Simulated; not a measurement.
**CrSBr under changes of volume**

One of the cells (23.554 Å³/atom); the others are scaled copies at fixed shape and fractional positions:

```xyz
6
Lattice="3.5405 0.0000 0.0000 0.0000 4.7555 0.0000 0.0000 0.0000 8.3940" Properties=species:S:1:pos:R:3 pbc="T T T"
Br    1.7702    2.3777    2.8040
Br    0.0000    0.0000    5.5901
Cr    0.0000    2.3777    1.0178
Cr    1.7702    0.0000    7.3762
S     0.0000    0.0000    0.5918
S     1.7702    2.3777    7.8023
```

The cell is a database's computed one.

| Quantity | Value |
| --- | --- |
| Program | unnamed code |
| Functional | SVWN5 |
| Potentials or basis | built-in PAW |
| Cutoff | 420 eV (not typed: the program's choice for these potentials) |
| k mesh | 8 × 6 × 3 |
| Occupations | fermi-dirac, width 0.05 eV |
| Spin | collinear spin, ferromagnetic start |
| Starting moments | [0.0, 0.0, 3.0, 3.0, 0.0, 0.0] μB |

| volume (Å³/atom) | energy over the lowest point (meV/atom) | pressure (GPa) | gap on the mesh (eV) | largest force (eV/Å) |
| --- | --- | --- | --- | --- |
| 22.141 | 0.00 | -1.4 | 0.21 | 0.143 |
| 22.612 | 6.28 | -2.9 | 0.19 | 0.273 |
| 23.083 | 16.69 | -4.2 | 0.17 | 0.394 |
| 23.554 | 30.76 | -5.3 | 0.15 | 0.505 |
| 24.026 | ? | ? | ? | ? |
| 24.497 | 68.26 | -7.3 | 0.12 | 0.724 |
| 24.968 | 90.99 | -8.1 | 0.10 | 0.847 |

What does the run at 24.026 Å³/atom give?

Energy over the lowest point 48.07 meV/atom; pressure -6.4 GPa; gap on the mesh 0.14 eV; largest force 0.608 eV/Å.

Worked out: A Birch-Murnaghan fit of order 3 (a polynomial in V^(-2/3)) to the other rows has its minimum at 21.75 Å³/atom, just outside them, with B0 = V·E''(V) = 81 GPa and B' = 4.6 at fixed shape and positions, which overstates the stiffness. It gives 48.09 meV/atom at 24.026 Å³/atom, against the run's 48.07, and -dE/dV = -6.4 GPa, against -6.4. 

Energies are extrapolated to zero smearing.

Caveats: odd divisions of the mesh miss points on the zone boundary, where band edges often lie, so the gap on the mesh can be too wide; only a ferromagnetic start was run, and an antiferromagnetic order may lie lower in energy; the PAW data sets come from PBE, with cores solved anew for the run's functional, which leaves a small shift of forces and pressure.

A mesh can miss the band edges. Spin-orbit coupling on Br is left out.

Timing: 7 timed runs behind this (SVWN5 single point; inputs of 6 atoms) needed 21 to 29 s of wall time each (median 23 s), on 2 threads of Arm Neoverse V1. Launch command: `dft run input.yaml --threads 2 --pin off --max-ram 5120MiB --backend cpu --events-out ev --progress --plain --runs-dir out`. The hosts were shared with other jobs. The program was a development build.
